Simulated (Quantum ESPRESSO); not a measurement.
# Si2Ru (Fm-3m) in Quantum ESPRESSO: a series of runs

The runs below take Si2Ru through single point, equation of state, with LDA.

Everything below comes from runs of Quantum ESPRESSO 7.5. Logs are shortened: lines on timing, memory, paths and dates and some standing lists are left out, and cuts for length are marked.

## (1) The structure

Symmetry: Fm-3m, No. 225, cubic system. The conventional cell has a = 5.683 Å, b = 5.683 Å, c = 5.683 Å, α = 90.00°, β = 90.00°, γ = 90.00°. Ru (site symmetry m-3m) has 8 Si at 2.46 Å as nearest neighbours. Si (site symmetry -43m) has 4 Ru at 2.46 Å as nearest neighbours.

The cell comes from a database or a generator and needn't be the stable form of this composition.

## (2) Single point, LDA, 14.37 Å³/atom

pw.in

```
&CONTROL
  calculation = 'scf'
  prefix = 'pwscf'
  outdir = './tmp'
  pseudo_dir = './pseudo'
  tstress = .true.
  disk_io = 'nowf'
/
&SYSTEM
  ibrav = 0
  nat = 3
  ntyp = 2
  ecutwfc = 45
  ecutrho = 360
  nbnd = 19
  occupations = 'smearing'
  smearing = 'fd'
  degauss = 0.00367493
/
&ELECTRONS
  conv_thr = 6d-10
  electron_maxstep = 120
  mixing_beta = 0.5
/
ATOMIC_SPECIES
Ru   101.0700 ru_lda_v1.2.uspp.F.UPF
Si    28.0850 si_lda_v1.uspp.F.UPF
CELL_PARAMETERS angstrom
   0.0000000000    2.7832921332    2.7832921332
   2.7832921332    0.0000000000    2.7832921332
   2.7832921332    2.7832921332    0.0000000000
ATOMIC_POSITIONS crystal
Ru     0.0000000000    0.0000000000    0.0000000000
Si     0.7500000000    0.7500000000    0.7500000000
Si     0.2500000000    0.2500000000    0.2500000000
K_POINTS automatic
8 8 8 0 0 0
```

Potentials or basis: GBRV 1.5 LDA.

Run with:

```console
OMP_NUM_THREADS=1 mpirun -n 2 pw.x -nk 2 -in pw.in > pw.out
```

pw.out:

```text
This program is part of the open-source Quantum ESPRESSO suite
     for quantum simulation of materials; please cite
         "P. Giannozzi et al., J. Phys.:Condens. Matter 21 395502 (2009);
         "P. Giannozzi et al., J. Phys.:Condens. Matter 29 465901 (2017);
         "P. Giannozzi et al., J. Chem. Phys. 152 154105 (2020);
     in publications or presentations arising from this work. More details at

     Message from routine setup:
     using ibrav=0 with symmetry is DISCOURAGED, use correct ibrav instead

     K-points division:     npool     =       2
     Subspace diagonalization in iterative solution of the eigenvalue problem:
     a serial algorithm will be used

     G-vector sticks info
     --------------------
     sticks:   dense  smooth     PW     G-vecs:    dense   smooth      PW
     Sum        1369     685    211                33487    11935    2085

     Using Slab Decomposition

     bravais-lattice index     =            0
     lattice parameter (alat)  =       7.4383  a.u.
     unit-cell volume          =     291.0067 (a.u.)^3
     number of atoms/cell      =            3
     number of atomic types    =            2
     number of electrons       =        24.00
     number of Kohn-Sham states=           19
     kinetic-energy cutoff     =      45.0000  Ry
     charge density cutoff     =     360.0000  Ry
     scf convergence threshold =      6.0E-10
     mixing beta               =       0.5000
     number of iterations used =            8  plain     mixing
     Exchange-correlation= SLA  PZ   NOGX NOGC
                           (   1   1   0   0   0   0   0)

     celldm(1)=   7.438282  celldm(2)=   0.000000  celldm(3)=   0.000000
     celldm(4)=   0.000000  celldm(5)=   0.000000  celldm(6)=   0.000000

     crystal axes: (cart. coord. in units of alat)
               a(1) = (   0.000000   0.707107   0.707107 )
               a(2) = (   0.707107   0.000000   0.707107 )
               a(3) = (   0.707107   0.707107   0.000000 )

     reciprocal axes: (cart. coord. in units 2 pi/alat)
               b(1) = ( -0.707107  0.707107  0.707107 )
               b(2) = (  0.707107 -0.707107  0.707107 )
               b(3) = (  0.707107  0.707107 -0.707107 )

     PseudoPot. # 1 for Ru read from file:
     ru_lda_v1.2.uspp.F.UPF
     Pseudo is Ultrasoft + core correction, Zval = 16.0
     Generated by new atomic code, or converted to UPF format
     Using radial grid of  967 points,  6 beta functions with:
                l(1) =   0
                l(2) =   0
                l(3) =   1
                l(4) =   1
                l(5) =   2
                l(6) =   2
     Q(r) pseudized with  8 coefficients,  rinner =    1.300   1.300   1.300
                                                       1.300   1.300

     PseudoPot. # 2 for Si read from file:
     si_lda_v1.uspp.F.UPF
     Pseudo is Ultrasoft + core correction, Zval =  4.0
     Generated by new atomic code, or converted to UPF format
     Using radial grid of  899 points,  6 beta functions with:
                l(1) =   0
                l(2) =   0
                l(3) =   1
                l(4) =   1
                l(5) =   2
                l(6) =   2
     Q(r) pseudized with  8 coefficients,  rinner =    0.900   0.900   0.900
                                                       0.900   0.900

     atomic species   valence    mass     pseudopotential
     Ru               16.00   101.07000     Ru( 1.00)
     Si                4.00    28.08500     Si( 1.00)

     48 Sym. Ops., with inversion, found

   Cartesian axes

     site n.     atom                  positions (alat units)
         1        Ru     tau(   1) = (   0.0000000   0.0000000   0.0000000  )
         2        Si     tau(   2) = (   1.0606602   1.0606602   1.0606602  )
         3        Si     tau(   3) = (   0.3535534   0.3535534   0.3535534  )

     number of k points=    29  Fermi-Dirac smearing, width (Ry)=  0.0037
                       cart. coord. in units 2pi/alat
        k(    1) = (   0.0000000   0.0000000   0.0000000), wk =   0.0039062
        k(    2) = (   0.0883883   0.0883883  -0.0883883), wk =   0.0312500
        k(    3) = (   0.1767767   0.1767767  -0.1767767), wk =   0.0312500
        k(    4) = (   0.2651650   0.2651650  -0.2651650), wk =   0.0312500
        k(    5) = (  -0.3535534  -0.3535534   0.3535534), wk =   0.0156250
        k(    6) = (   0.1767767   0.0000000   0.0000000), wk =   0.0234375
[... 21 lines left out ...]
        k(   28) = (  -0.7071068   0.1767767  -0.0000000), wk =   0.0468750
        k(   29) = (  -0.7071068   0.3535534   0.0000000), wk =   0.0234375

     Dense  grid:    33487 G-vectors     FFT dimensions: (  45,  45,  45)

     Smooth grid:    11935 G-vectors     FFT dimensions: (  32,  32,  32)

     Initial potential from superposition of free atoms

     starting charge      22.9988, renormalised to      24.0000

     negative rho (up, down):  6.981E-02 0.000E+00
     Starting wfcs are   21 randomized atomic wfcs

     Self-consistent Calculation

     iteration #  1     ecut=    45.00 Ry     beta= 0.50
     Davidson diagonalization with overlap
     ethr =  1.00E-02,  avg # of iterations =  4.0

     negative rho (up, down):  7.054E-02 0.000E+00

     total energy              =    -213.11876332 Ry
     estimated scf accuracy    <       1.41124707 Ry

     iteration #  2     ecut=    45.00 Ry     beta= 0.50
     Davidson diagonalization with overlap
     ethr =  5.88E-03,  avg # of iterations =  2.2

     negative rho (up, down):  6.961E-02 0.000E+00

     total energy              =    -213.46202077 Ry
     estimated scf accuracy    <       2.15393329 Ry

     iteration #  3     ecut=    45.00 Ry     beta= 0.50
     Davidson diagonalization with overlap
     ethr =  5.88E-03,  avg # of iterations =  2.0

     negative rho (up, down):  6.881E-02 0.000E+00

     total energy              =    -213.76152582 Ry
     estimated scf accuracy    <       0.01500236 Ry

     iteration #  4     ecut=    45.00 Ry     beta= 0.50
     Davidson diagonalization with overlap
     ethr =  6.25E-05,  avg # of iterations =  3.4
[... 37 lines left out ...]
     negative rho (up, down):  6.949E-02 0.000E+00

     total energy              =    -213.76606320 Ry
[... 34 lines left out ...]
    11.2961  11.2961  13.7221  14.9265  15.9900  15.9900  17.7448  18.9483
    18.9483  21.5447  21.5447

          k = 0.2652 0.2652-0.2652 (  1471 PWs)   bands (ev):

   -58.2157 -28.4115 -28.3946 -28.3946   3.3090   6.0188   9.1719   9.1719
    11.5742  11.5742  12.0796  14.5109  14.5109  15.4249  18.5366  19.2056
    19.2056  23.1217  23.1316

          k =-0.3536-0.3536 0.3536 (  1476 PWs)   bands (ev):

   -58.2156 -28.4150 -28.3952 -28.3952   4.1164   5.2231   9.2178   9.2178
    11.4571  11.9749  11.9749  13.7013  13.7013  15.4310  19.2839  19.2839
    19.3469  23.2802  24.1040

          k = 0.1768 0.0000 0.0000 (  1459 PWs)   bands (ev):

   -58.2164 -28.3949 -28.3928 -28.3928   1.7256   8.0149   8.7284   8.7284
    11.0484  11.6167  13.6978  16.5321  16.5321  17.0130  18.1046  18.7519
    18.7519  19.6271  21.6071

          k = 0.2652 0.0884-0.0884 (  1471 PWs)   bands (ev):

   -58.2161 -28.4011 -28.3942 -28.3939   2.2531   7.3004   8.9383   8.9510
    10.6655  11.7011  14.2081  14.9160  15.3586  16.2159  18.1304  19.1370
    19.3145  19.7905  22.7503

          k = 0.3536 0.1768-0.1768 (  1476 PWs)   bands (ev):

   -58.2158 -28.4089 -28.3957 -28.3955   3.1534   6.3766   9.0810   9.1849
    10.7006  11.9006  12.3271  14.1451  14.9893  15.8549  18.6774  19.3155
    19.4123  20.8352  24.1215

          k =-0.2652-0.4419 0.4419 (  1478 PWs)   bands (ev):

   -58.2156 -28.4136 -28.3973 -28.3959   4.1738   5.4289   8.9863   9.3483
    10.9410  11.7262  11.9389  13.5907  13.9088  15.9446  19.3090  19.3508
    19.8909  22.0751  24.0157

          k =-0.1768-0.3536 0.3536 (  1488 PWs)   bands (ev):

   -58.2156 -28.4124 -28.3977 -28.3952   3.8544   5.7260   8.8875   9.4350
    11.2185  11.3202  12.0780  13.4977  14.4839  15.9800  18.7207  19.2322
    20.1261  22.7527  23.0262

          k =-0.0884-0.2652 0.2652 (  1481 PWs)   bands (ev):

   -58.2159 -28.4063 -28.3965 -28.3937   2.8152   6.6872   8.8337   9.3065
    10.8154  11.7355  12.7364  14.3149  15.8719  15.8904  17.5908  19.1738
    19.8651  21.1970  22.0573

          k = 0.0000-0.1768 0.1768 (  1478 PWs)   bands (ev):

   -58.2162 -28.3990 -28.3942 -28.3924   2.0268   7.5375   8.7618   8.9484
    11.0167  11.5282  14.2810  14.8262  15.9353  17.2302  17.5872  19.1796
    19.3257  19.5318  21.4453

          k = 0.3536 0.0000 0.0000 (  1475 PWs)   bands (ev):

   -58.2159 -28.4032 -28.3959 -28.3959   2.6341   7.0678   9.1389   9.1389
     9.8771  11.9514  14.4048  14.4048  14.5246  15.4806  18.1749  19.8787
    19.8787  20.1519  22.5379

          k = 0.4419 0.0884-0.0884 (  1481 PWs)   bands (ev):

   -58.2157 -28.4083 -28.3981 -28.3974   3.4085   6.5362   8.9438   9.4489
     9.7743  12.1370  12.4785  13.4400  14.2550  16.4529  18.5388  20.0754
    20.2313  20.7197  23.0559

          k =-0.1768-0.5303 0.5303 (  1478 PWs)   bands (ev):

   -58.2154 -28.4114 -28.4013 -28.3978   4.4213   5.8426   8.4143   9.7227
     9.9954  11.6354  11.8438  13.2164  13.7427  16.8797  19.5556  19.6594
    20.3496  21.2897  24.5554

          k =-0.0884-0.4419 0.4419 (  1491 PWs)   bands (ev):

   -58.2154 -28.4105 -28.4036 -28.3969   4.6924   5.6023   8.2263   9.9444
    10.1535  10.9268  12.1929  13.0662  14.0473  16.9765  19.0316  19.3080
    21.3697  22.3054  23.2391

          k = 0.0000-0.3536 0.3536 (  1478 PWs)   bands (ev):

   -58.2156 -28.4084 -28.4017 -28.3952   3.6808   6.2229   8.4719   9.8675
    10.4513  11.1931  12.2485  13.2466  15.1042  17.1468  17.4705  19.1554
    21.5861  22.1894  22.2570

          k = 0.5303-0.0000 0.0000 (  1487 PWs)   bands (ev):

   -58.2155 -28.4114 -28.3990 -28.3990   4.0392   6.3935   8.2192   9.8711
     9.8711  12.3318  12.5719  12.5719  12.7527  16.9205  18.5051  21.3299
    21.5287  21.5287  21.6457

          k =-0.0884-0.6187 0.6187 (  1489 PWs)   bands (ev):

   -58.2153 -28.4131 -28.4014 -28.3996   4.8991   6.1047   7.4652  10.0700
    10.2771  11.5515  11.6411  12.7203  12.8869  17.3246  18.8933  20.5130
    21.3555  22.5347  23.5811

          k = 0.0000-0.5303 0.5303 (  1494 PWs)   bands (ev):

   -58.2153 -28.4107 -28.4053 -28.3987   5.4956   5.5697   7.4563   9.6930
    10.4526  10.8987  11.8367  12.9998  13.3482  17.3793  19.7350  19.9201
    20.2999  23.2854  23.7352

          k =-0.7071 0.0000 0.0000 (  1524 PWs)   bands (ev):

   -58.2153 -28.4148 -28.4003 -28.4003   5.2852   6.1572   6.8469  10.7139
    10.7139  11.3506  11.3506  12.1553  12.5069  17.3933  18.6927  21.2664
    22.3746  22.7928  22.7928

          k = 0.3536 0.1768 0.0000 (  1476 PWs)   bands (ev):

   -58.2158 -28.4055 -28.3976 -28.3949   2.9040   6.7666   8.8525   9.3826
    10.2402  11.9279  12.8363  14.0207  15.4524  16.1210  17.8619  19.6032
    19.9833  20.3995  23.2963

          k =-0.2652-0.4419 0.6187 (  1488 PWs)   bands (ev):

   -58.2156 -28.4100 -28.4004 -28.3963   3.8739   6.0771   8.6493   9.6357
    10.2548  11.4401  12.2338  13.1738  14.5930  16.7738  18.2839  19.6804
    20.7943  21.1440  23.5278

          k =-0.1768-0.3536 0.5303 (  1494 PWs)   bands (ev):

   -58.2155 -28.4120 -28.4014 -28.3971   4.7056   5.4068   8.5547   9.5170
    10.2866  11.5237  11.8210  13.3110  13.8836  16.7532  18.7919  19.8713
    21.1507  22.1728  22.2929

          k =-0.1768-0.5303 0.7071 (  1485 PWs)   bands (ev):

   -58.2154 -28.4108 -28.4010 -28.3986   4.2494   6.1940   8.3052   9.5499
    10.0772  11.5247  12.4266  12.5096  13.8580  17.2032  18.6260  20.0153
    20.7331  22.2185  22.9561

          k =-0.0884-0.4419 0.6187 (  1487 PWs)   bands (ev):

   -58.2153 -28.4103 -28.4046 -28.3991   5.1732   5.7188   7.9053   9.0838
    10.5181  11.3361  11.7076  12.7461  13.7866  17.5566  18.8450  20.2499
    20.8300  22.3394  23.2421

          k = 0.0000-0.3536 0.5303 (  1482 PWs)   bands (ev):

   -58.2154 -28.4087 -28.4059 -28.3980   4.8253   5.8047   8.1190   9.2663
    10.4826  10.8936  12.2656  12.6775  14.1136  17.6554  18.2313  20.1853
    21.4518  21.6294  23.0562

          k =-0.7071 0.1768-0.0000 (  1492 PWs)   bands (ev):

   -58.2153 -28.4127 -28.4025 -28.4004   5.3833   5.9891   7.1601   9.5199
    10.9138  11.3428  11.3533  12.4012  13.3182  17.5511  19.1722  19.8507
    21.6968  23.5922  23.7588

          k =-0.7071 0.3536 0.0000 (  1480 PWs)   bands (ev):

   -58.2153 -28.4076 -28.4076 -28.4004   5.6532   5.6532   7.9161   8.2797
    11.2241  11.2241  11.3561  12.4190  13.9440  18.3010  18.3010  20.4882
    21.3401  21.3924  24.4158

     the Fermi energy is    13.9244 ev

!    total energy              =    -213.76606321 Ry
     estimated scf accuracy    <          5.7E-10 Ry
     smearing contrib. (-TS)   =      -0.00120487 Ry
     internal energy E=F+TS    =    -213.76485833 Ry

     The total energy is F=E-TS. E is the sum of the following terms:
     one-electron contribution =     -85.87494565 Ry
     hartree contribution      =      55.24746916 Ry
     xc contribution           =     -34.78108310 Ry
     ewald contribution        =    -148.35629875 Ry

     convergence has been achieved in  10 iterations

     Computing stress (Cartesian axis) and pressure

     negative rho (up, down):  6.949E-02 0.000E+00
          total   stress  (Ry/bohr**3)                   (kbar)     P=       32.38
   0.00022009   0.00000000   0.00000000           32.38        0.00        0.00
   0.00000000   0.00022009   0.00000000            0.00       32.38        0.00
   0.00000000   0.00000000   0.00022009            0.00        0.00       32.38

=------------------------------------------------------------------------------=
   JOB DONE.
=------------------------------------------------------------------------------=
```

Wall time 9.2 s (2 MPI ranks of Intel Xeon Platinum 8375C at 2.90GHz (Ice Lake), shared host); peak memory 0.24 GiB.

What came out:

| Property | Result |
| --- | --- |
| Free energy | -2908.4355 eV |
| Pressure | 3.2 GPa |
| Band gap on the k mesh | none (metal or under the smearing width) |

## (3) Single point, LDA, 14.68 Å³/atom

Changes to pw.in since step 2:

```diff
@@ -28,5 +28,5 @@
 CELL_PARAMETERS angstrom
-   0.0000000000    2.7832921332    2.7832921332
-   2.7832921332    0.0000000000    2.7832921332
-   2.7832921332    2.7832921332    0.0000000000
+   0.0000000000    2.8028934278    2.8028934278
+   2.8028934278    0.0000000000    2.8028934278
+   2.8028934278    2.8028934278    0.0000000000
 ATOMIC_POSITIONS crystal
```

Potentials or basis: GBRV 1.5 LDA.

Run with:

```console
OMP_NUM_THREADS=1 mpirun -n 2 pw.x -nk 2 -in pw.in > pw.out
```

Run time: 11 s. Hardware: 2 MPI ranks of Intel Xeon Platinum 8375C at 2.90GHz (Ice Lake), shared host; peak memory 0.24 GiB.

The run converged. Its results:

```
Free energy            : -2908.4420 eV
Pressure               : -0.9 GPa
Band gap on the k mesh : none (metal or under the smearing width)
```

## (4) Single point, LDA, 14.99 Å³/atom

Changes to pw.in since step 3:

```diff
@@ -28,5 +28,5 @@
 CELL_PARAMETERS angstrom
-   0.0000000000    2.8028934278    2.8028934278
-   2.8028934278    0.0000000000    2.8028934278
-   2.8028934278    2.8028934278    0.0000000000
+   0.0000000000    2.8222243382    2.8222243382
+   2.8222243382    0.0000000000    2.8222243382
+   2.8222243382    2.8222243382    0.0000000000
 ATOMIC_POSITIONS crystal
```

Run with:

```console
OMP_NUM_THREADS=1 mpirun -n 2 pw.x -nk 2 -in pw.in > pw.out
```

Run time: 12 s. Hardware: 2 MPI ranks of Intel Xeon Platinum 8375C at 2.90GHz (Ice Lake), shared host; peak memory 0.24 GiB.

Results (log left out):

| Quantity | Value |
| --- | --- |
| Free energy | -2908.4261 eV |
| Pressure | -4.7 GPa |
| Band gap on the k mesh | none (metal or under the smearing width) |

## (5) Single point, LDA, 15.29 Å³/atom

Changes to pw.in since step 4:

```diff
@@ -28,5 +28,5 @@
 CELL_PARAMETERS angstrom
-   0.0000000000    2.8222243382    2.8222243382
-   2.8222243382    0.0000000000    2.8222243382
-   2.8222243382    2.8222243382    0.0000000000
+   0.0000000000    2.8412940000    2.8412940000
+   2.8412940000    0.0000000000    2.8412940000
+   2.8412940000    2.8412940000    0.0000000000
 ATOMIC_POSITIONS crystal
```

Run with:

```console
OMP_NUM_THREADS=1 mpirun -n 2 pw.x -nk 2 -in pw.in > pw.out
```

Wall time 14 s (2 MPI ranks of Intel Xeon Platinum 8375C at 2.90GHz (Ice Lake), shared host); peak memory 0.24 GiB.

The run converged. Its results:

| Quantity | Value |
| --- | --- |
| Free energy | -2908.3903 eV |
| Pressure | -7.8 GPa |
| Band gap on the k mesh | none (metal or under the smearing width) |

## (6) Single point, LDA, 15.60 Å³/atom

Changes to pw.in since step 5:

```diff
@@ -28,5 +28,5 @@
 CELL_PARAMETERS angstrom
-   0.0000000000    2.8412940000    2.8412940000
-   2.8412940000    0.0000000000    2.8412940000
-   2.8412940000    2.8412940000    0.0000000000
+   0.0000000000    2.8601110649    2.8601110649
+   2.8601110649    0.0000000000    2.8601110649
+   2.8601110649    2.8601110649    0.0000000000
 ATOMIC_POSITIONS crystal
```

Potentials or basis: GBRV 1.5 LDA.

Run with:

```console
OMP_NUM_THREADS=1 mpirun -n 2 pw.x -nk 2 -in pw.in > pw.out
```

It took 14 s on 2 MPI ranks of Intel Xeon Platinum 8375C at 2.90GHz (Ice Lake), shared host; peak memory 0.26 GiB.

The run converged. Its results:

| Quantity | Value |
| --- | --- |
| Free energy | -2908.3381 eV |
| Pressure | -10.5 GPa |
| Band gap on the k mesh | none (metal or under the smearing width) |

## (7) Single point, LDA, 15.90 Å³/atom

Changes to pw.in since step 6:

```diff
@@ -28,5 +28,5 @@
 CELL_PARAMETERS angstrom
-   0.0000000000    2.8601110649    2.8601110649
-   2.8601110649    0.0000000000    2.8601110649
-   2.8601110649    2.8601110649    0.0000000000
+   0.0000000000    2.8786837351    2.8786837351
+   2.8786837351    0.0000000000    2.8786837351
+   2.8786837351    2.8786837351    0.0000000000
 ATOMIC_POSITIONS crystal
```

Run with:

```console
OMP_NUM_THREADS=1 mpirun -n 2 pw.x -nk 2 -in pw.in > pw.out
```

It took 14 s on 2 MPI ranks of Intel Xeon Platinum 8375C at 2.90GHz (Ice Lake), shared host; peak memory 0.26 GiB.

Results (log left out):

| Quantity | Value |
| --- | --- |
| Free energy | -2908.2712 eV |
| Pressure | -12.9 GPa |
| Band gap on the k mesh | none (metal or under the smearing width) |

## (8) Single point, LDA, 16.21 Å³/atom

Changes to pw.in since step 7:

```diff
@@ -28,5 +28,5 @@
 CELL_PARAMETERS angstrom
-   0.0000000000    2.8786837351    2.8786837351
-   2.8786837351    0.0000000000    2.8786837351
-   2.8786837351    2.8786837351    0.0000000000
+   0.0000000000    2.8970197947    2.8970197947
+   2.8970197947    0.0000000000    2.8970197947
+   2.8970197947    2.8970197947    0.0000000000
 ATOMIC_POSITIONS crystal
```

Run with:

```console
OMP_NUM_THREADS=1 mpirun -n 2 pw.x -nk 2 -in pw.in > pw.out
```

Run time: 13 s. Hardware: 2 MPI ranks of Intel Xeon Platinum 8375C at 2.90GHz (Ice Lake), shared host; peak memory 0.26 GiB.

Results (log left out):

```
Free energy            : -2908.1909 eV
Pressure               : -15.1 GPa
Band gap on the k mesh : none (metal or under the smearing width)
```

## (9) Equation of state, LDA

Potentials or basis: GBRV 1.5 LDA.

This step only gathers the single runs of the series.

What came out:

| Item | Value |
| --- | --- |
| Equilibrium volume | 14.61 Å³/atom |
| Bulk modulus | 192 GPa |
| Pressure derivative of the bulk modulus | 5.5 (rough: it moves with the points fitted) |

Energy against volume, from the lowest point:
```
volume (Å³/atom)  energy (meV/atom)
          14.374               2.19
          14.680               0.00
          14.986               5.32
          15.292              17.22
          15.598              34.63
          15.903              56.94
          16.209              83.69
```
